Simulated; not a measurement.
# LiCuAuO2 (Cm): convergence with k mesh

Aim: find how far k mesh must go before the results for LiCuAuO2 settle, at PBE+U. This setting moves, with any that are tied to it; all else stays.

Everything below comes from runs of the program. Logs are shortened: lines on timing, memory, paths and dates and some standing lists are left out, and cuts for length are marked.

### Step 1. Starting point

Symmetry: Cm, No. 8, monoclinic system. The conventional cell has a = 5.670 Å, b = 3.312 Å, c = 7.567 Å, α = 90.00°, β = 105.62°, γ = 90.00°. Au (site symmetry m) is surrounded by 2 O at 1.99 to 2.17 Å. Cu (site symmetry m) has 3 O at 1.90 Å as nearest neighbours. Around O (site symmetry m) lie 3 Cu at 1.90 Å and 1 Au at 2.17 Å. O (site symmetry m) has 3 Li at 1.91 Å and 1 Au at 1.99 Å as nearest neighbours. Li (site symmetry m) has 3 O at 1.91 Å as nearest neighbours.

The cell comes from a database or a generator and needn't be the stable form of this composition.

### Step 2. With k mesh 3 × 3 × 1

input.yaml reads:

```yaml
crystal:
  lattice:
    - [2.8351857308, -1.6558957482, 0.0]
    - [2.8351857308, 1.6558957482, 0.0]
    - [-2.0377817712, 0.0, 7.2875720081]
  atoms:
    - { symbol: Au, position: [0.983746, 0.983746, 0.948299] }
    - { symbol: Cu, position: [0.538113, 0.538113, 0.638672] }
    - { symbol: O, position: [0.878083, 0.878083, 0.651166] }
    - { symbol: O, position: [0.080494, 0.080494, 0.221478] }
    - { symbol: Li, position: [0.425814, 0.425814, 0.248719] }
hamiltonian:
  xc: pbe
  pseudopotentials: { kind: nc, accuracy: standard }
  hubbard:
    sites:
      - { species: Au, l: d, u_eff: 3.5 }
      - { species: Cu, l: d, u_eff: 6.0 }
kpoints:
  mp_grid: { grid: [3, 3, 1] }
scf:
  occupations: { method: gaussian, width: 0.05 }
output:
  forces: true
  stress: true
  eigenvalues: true
```

Potentials or basis: PseudoDojo standard (PBE files).

The run is started by

```sh
$ dft run input.yaml --threads 2 --pin off --max-ram 5632MiB --backend cpu --events-out ev --progress --plain --runs-dir out
```

Standard output:

```text
Warning: RAYON_NUM_THREADS=2 ignored (pool sized by the plan → 2); use --threads N
Engine: dft, aarch64-unknown-linux-gnu
Pseudopotentials: kind: nc
Pseudopotential: Au, nc, valence charge 19, recommended cutoff 1034.032677 eV (normal), Au.nc.paw (PseudoDojo's, or run here from an input of PseudoDojo's; its table is named by hamiltonian.pseudopotentials.accuracy)
Pseudopotential: Cu, nc, valence charge 19, recommended cutoff 1251.723767 eV (normal), Cu.nc.paw (PseudoDojo's, or run here from an input of PseudoDojo's; its table is named by hamiltonian.pseudopotentials.accuracy)
Pseudopotential: O, nc, valence charge 6, recommended cutoff 1142.878222 eV (normal), O.nc.paw (PseudoDojo's, or run here from an input of PseudoDojo's; its table is named by hamiltonian.pseudopotentials.accuracy)
Pseudopotential: Li, nc, valence charge 3, recommended cutoff 1006.821291 eV (normal), Li.nc.paw (PseudoDojo's, or run here from an input of PseudoDojo's; its table is named by hamiltonian.pseudopotentials.accuracy)
Functional definition: PBE
  parameter kappa = 0.804
  parameter beta = 0.06672455060314922
  exchange = pbe_x(kappa = kappa, mu = beta*pi^2/3)
  correlation = pbe_c(beta = beta)
Crystal: 5 atoms, lattice volume = 68.427 Å³
Basis set: ecut = 1251.723767 eV, 6899 PW (Γ), exchange–correlation on 80×80×180 points (8 copies of the dense FFT grid, shifted against one another)
Bands: 32, of which v1, the nominal top of the filled ones, is band 27 counted from 1 (26 counted from 0)
Symmetry: 2 space group operations
Space group: Cm (ITA 8), of the structure as read, at distance tolerance 4.1e-5 Å
k-points: 4 of 9 (time reversal used)
Non-local potential: Au, projectors of the file, l = 0: 2, l = 1: 2, l = 2: 2, l = 3: 1
Non-local potential: Cu, projectors of the file, l = 0: 2, l = 1: 2, l = 2: 2
Non-local potential: O, projectors of the file, l = 0: 2, l = 1: 2, l = 2: 1
Non-local potential: Li, projectors of the file, l = 0: 2, l = 1: 2
Initial density: superposition of atomic densities (chi_scale 0.1, normalization cell, long waves of neutral atoms under a Hubbard term (reshape's long-wave potential 0.37 eV rms, cloud 2.68 Å wide))
[... 26 lines left out ...]
--- Per-component energies (eV) ---
  E_band       = -1015.270024
  E_kinetic    = 4278.807127
  E_local      = -10668.594808  (includes V_loc(G=0)·N_el)
  E_nonlocal   = -1110.294663
  E_hartree    = 4002.292643
  E_xc         = -1616.259641
  E_vxc        = -1477.164198  (∫ρ·V_xc dr)
  E_hubbard    = 1.560173  (on-site DFT+U / exact-exchange correction)
  E_vhub       = -42.619302  (the Hubbard potential's part of the band-sum identity)
  E_ewald      = -5173.043607
  E_smearing   = -0.006269  (= −TS)
  E_closure    = 0.000000  (closes the sum)
  Σ components = -10285.539047   (vs F -10285.539047, Δ=0.00e0)
--- Forces (eV/Å), atoms counted from 1 ---
  atom   1  Au     0.00863297    -0.00000000    -0.40427021
  atom   2  Cu     0.01665593    -0.00000000     0.16833525
  atom   3  O     -0.17745593    -0.00000000     0.19330584
  atom   4  O      0.10434836     0.00000000    -0.04469289
  atom   5  Li     0.04791649     0.00000000     0.08740739
  max |Σ_I F_I| component: 9.78e-5 eV/Å
--- Stress (GPa, compression-positive) ---
        0.518280       0.000000      -0.723318
        0.000000      -0.525485       0.000000
       -0.723318       0.000000       1.503396
  P = ⅓ Tr σ = 0.4987 GPa (4.987 kbar)
--- Band table (eV) ---
  k-point 0: bands = ["-102.2025", "-96.7936", "-59.6624", "-59.6473", "-59.6348", "-48.3928", "-48.0061", "-48.0034", "-34.7881", "-10.6290", "-8.4208", "1.9177", "1.9455", "1.9502", "2.3233", "3.0813", "3.1512", "3.5673", "3.5800", "4.7598", "4.8114", "4.8134", "5.4625", "7.5700", "7.5858", "8.5901", "8.6520", "9.1923", "12.7089", "13.5324", "18.2509", "20.1156"]
  k-point 1: bands = ["-102.2025", "-96.7934", "-59.6651", "-59.6481", "-59.6354", "-48.3909", "-48.0273", "-48.0112", "-34.7810", "-10.3560", "-8.3413", "1.4823", "1.9402", "2.3952", "2.4113", "3.0010", "3.6275", "3.9577", "4.0190", "4.7353", "4.7718", "5.4647", "6.2627", "6.4684", "7.0587", "7.1014", "7.4515", "10.7502", "13.2122", "15.0707", "15.9357", "17.9239"]
  k-point 2: bands = ["-102.2024", "-96.7933", "-59.6633", "-59.6494", "-59.6360", "-48.3907", "-48.0302", "-48.0100", "-34.7806", "-10.3539", "-8.3365", "1.4762", "2.0669", "2.3816", "2.4179", "3.0069", "3.5957", "3.8919", "4.0149", "4.5964", "4.7881", "5.6128", "6.1569", "6.6244", "6.9554", "6.9986", "7.4827", "10.8961", "13.3386", "15.4324", "15.5193", "17.9181"]
  k-point 3: bands = ["-102.2025", "-96.7929", "-59.6656", "-59.6493", "-59.6359", "-48.3897", "-48.0297", "-48.0253", "-34.7772", "-10.2340", "-8.2956", "1.8858", "1.9854", "2.0343", "3.1148", "3.1579", "3.2095", "3.9704", "4.0797", "4.6131", "4.7841", "5.4773", "5.6068", "6.5289", "6.5965", "7.2048", "7.6653", "12.9223", "13.2470", "13.3352", "15.1090", "17.7935"]
Occupation matrices written to <dir>
```

occupation_matrices:

```text
# The occupation matrices of the corrected shells as a run of the program 0.0.0 ended. An entry of
# hamiltonian.hubbard.sites starts from them by `starting_ns: <path of this file>`, where that key's refused
# combinations let it.
[... 27 lines left out ...]
  site1_d:
    matrix:
      - [0.9682669407553053, -2.598599551841018e-6, -1.220811646218678e-16, -0.0005051717175659034, -1.2267747581673483e-16]
      - [-2.598599551841018e-6, 0.9916949098436917, 1.1064283170214573e-16, 0.0011504628965629889, -2.2001172585162099e-16]
      - [-1.220811646218678e-16, 1.1069704181077e-16, 0.9876494407530106, 2.1998462079730885e-16, -0.0020519887426197186]
      - [-0.0005051717175659034, 0.0011504628965629889, 2.1998462079730885e-16, 0.9474455958431063, -1.0842021724855044e-18]
      - [-1.2267747581673483e-16, -2.2001172585162099e-16, -0.0020519887426197186, -1.1926223897340549e-18, 0.9482180827066521]
```

Run time: 3.5 s. Hardware: 2 threads of Arm Neoverse V2, shared host; peak memory 0.43 GiB.

What came out:

| Item | Value |
| --- | --- |
| Free energy | -10285.5390 eV |
| Pressure | 0.5 GPa |
| Largest force | 0.404 eV/Å |
| Band gap on the k mesh | none (metal or under the smearing width) |

### Step 3. With k mesh 4 × 4 × 2

Edit input.yaml of step 2 so:

```diff
@@ -19,3 +19,3 @@
 kpoints:
-  mp_grid: { grid: [3, 3, 1] }
+  mp_grid: { grid: [4, 4, 2] }
 scf:
```

Potentials or basis: PseudoDojo standard (PBE files).

The run is started by

```sh
$ dft run input.yaml --threads 2 --pin off --max-ram 5632MiB --backend cpu --events-out ev --progress --plain --runs-dir out
```

Wall time 9.7 s (2 threads of Arm Neoverse V2, shared host); peak memory 0.52 GiB.

What came out:

```
Free energy            : -10285.3102 eV
Pressure               : 2.3 GPa
Largest force          : 0.336 eV/Å
Band gap on the k mesh : none (metal or under the smearing width)
```

### Step 4. With k mesh 5 × 5 × 2

Edit input.yaml of step 3 so:

```diff
@@ -19,3 +19,3 @@
 kpoints:
-  mp_grid: { grid: [4, 4, 2] }
+  mp_grid: { grid: [5, 5, 2] }
 scf:
```

The run is started by

```sh
$ dft run input.yaml --threads 2 --pin off --max-ram 5632MiB --backend cpu --events-out ev --progress --plain --runs-dir out
```

Run time: 12 s. Hardware: 2 threads of Arm Neoverse V2, shared host; peak memory 0.56 GiB.

What came out:

```
Free energy            : -10285.3976 eV
Pressure               : 1.6 GPa
Largest force          : 0.289 eV/Å
Band gap on the k mesh : none (metal or under the smearing width)
```

### Step 5. With k mesh 7 × 7 × 3

Edit input.yaml of step 4 so:

```diff
@@ -19,3 +19,3 @@
 kpoints:
-  mp_grid: { grid: [5, 5, 2] }
+  mp_grid: { grid: [7, 7, 3] }
 scf:
```

The run is started by

```sh
$ dft run input.yaml --threads 2 --pin off --max-ram 5632MiB --backend cpu --events-out ev --progress --plain --runs-dir out
```

Run time: 30 s. Hardware: 2 threads of Arm Neoverse V2, shared host; peak memory 0.82 GiB.

Results:

| Item | Value |
| --- | --- |
| Free energy | -10285.3805 eV |
| Pressure | 1.6 GPa |
| Largest force | 0.308 eV/Å |
| Band gap on the k mesh | none (metal or under the smearing width) |

### Step 6. With k mesh 8 × 8 × 4

Edit input.yaml of step 5 so:

```diff
@@ -19,3 +19,3 @@
 kpoints:
-  mp_grid: { grid: [7, 7, 3] }
+  mp_grid: { grid: [8, 8, 4] }
 scf:
```

Potentials or basis: PseudoDojo standard (PBE files).

The run is started by

```sh
$ dft run input.yaml --threads 2 --pin off --max-ram 5632MiB --backend cpu --events-out ev --progress --plain --runs-dir out
```

Wall time 44 s (2 threads of Arm Neoverse V2, shared host); peak memory 1.2 GiB.

Results (log left out):

| Item | Value |
| --- | --- |
| Free energy | -10285.3868 eV |
| Pressure | 1.8 GPa |
| Largest force | 0.307 eV/Å |
| Band gap on the k mesh | none (metal or under the smearing width) |

### Step 7. With k mesh 11 × 11 × 4

Edit input.yaml of step 6 so:

```diff
@@ -19,3 +19,3 @@
 kpoints:
-  mp_grid: { grid: [8, 8, 4] }
+  mp_grid: { grid: [11, 11, 4] }
 scf:
```

The run is started by

```sh
$ dft run input.yaml --threads 2 --pin off --max-ram 5632MiB --backend cpu --events-out ev --progress --plain --runs-dir out
```

It took 89 s on 2 threads of Arm Neoverse V2, shared host; peak memory 1.8 GiB.

Results (log left out):

| Item | Value |
| --- | --- |
| Free energy | -10285.3772 eV |
| Pressure | 1.8 GPa |
| Largest force | 0.307 eV/Å |
| Band gap on the k mesh | none (metal or under the smearing width) |

### Step 8. With k mesh 13 × 13 × 5

Edit input.yaml of step 7 so:

```diff
@@ -19,3 +19,3 @@
 kpoints:
-  mp_grid: { grid: [11, 11, 4] }
+  mp_grid: { grid: [13, 13, 5] }
 scf:
```

The run is started by

```sh
$ dft run input.yaml --threads 2 --pin off --max-ram 5632MiB --backend cpu --events-out ev --progress --plain --runs-dir out
```

It took 2.4 min on 2 threads of Arm Neoverse V2, shared host; peak memory 2.7 GiB.

It converged, with:

* Free energy: -10285.3824 eV
* Pressure: 1.7 GPa
* Largest force: 0.299 eV/Å
* Band gap on the k mesh: none (metal or under the smearing width)

### Step 9. With k mesh 15 × 15 × 6

Edit input.yaml of step 8 so:

```diff
@@ -19,3 +19,3 @@
 kpoints:
-  mp_grid: { grid: [13, 13, 5] }
+  mp_grid: { grid: [15, 15, 6] }
 scf:
```

Potentials or basis: PseudoDojo standard (PBE files).

The run is started by

```sh
$ dft run input.yaml --threads 2 --pin off --max-ram 5632MiB --backend cpu --events-out ev --progress --plain --runs-dir out
```

Run time: 4 min. Hardware: 2 threads of Arm Neoverse V2, shared host; peak memory 4.1 GiB.

The run converged. Its results:

- Free energy: -10285.3805 eV
- Pressure: 1.7 GPa
- Largest force: 0.301 eV/Å
- Band gap on the k mesh: none (metal or under the smearing width)

### Step 10. Summary

```
     k mesh  energy less the tightest run, at zero smearing (meV/atom)  pressure (GPa)  largest force (eV/Å)  SCF cycles  CPU time (s)  peak memory (GiB)
  3 × 3 × 1                                                     -31.62            0.50                 0.404          15           6.4               0.43
  4 × 4 × 2                                                      14.54            2.32                 0.336          20            19               0.52
  5 × 5 × 2                                                      -3.25            1.64                 0.289          16            24               0.56
  7 × 7 × 3                                                       0.42            1.65                 0.308          17            59               0.82
  8 × 8 × 4                                                      -1.47            1.75                 0.307          13            87                1.2
11 × 11 × 4                                                       0.82            1.76                 0.307          15           180                1.8
13 × 13 × 5                                                      -0.39            1.72                 0.299          15           290                2.7
15 × 15 × 6                                                       0.00            1.74                 0.301          15           480                4.1
```

Against the tightest run, the energy stays within 1 meV/atom from 11 × 11 × 4 on; the pressure stays within 0.1 GPa from 7 × 7 × 3 on; the largest force stays within 0.005 eV/Å from 13 × 13 × 5 on. Meshes of other sizes hit other points, so gaps and Fermi surfaces needn't settle smoothly. The tightest run that finished is the yardstick and may itself not be fully converged.

Caveats: an odd number of electrons without spin polarisation forces a metal; a magnetic or distorted state may lie lower; the run has no spin polarisation; U without spin polarisation on a metal has little footing.
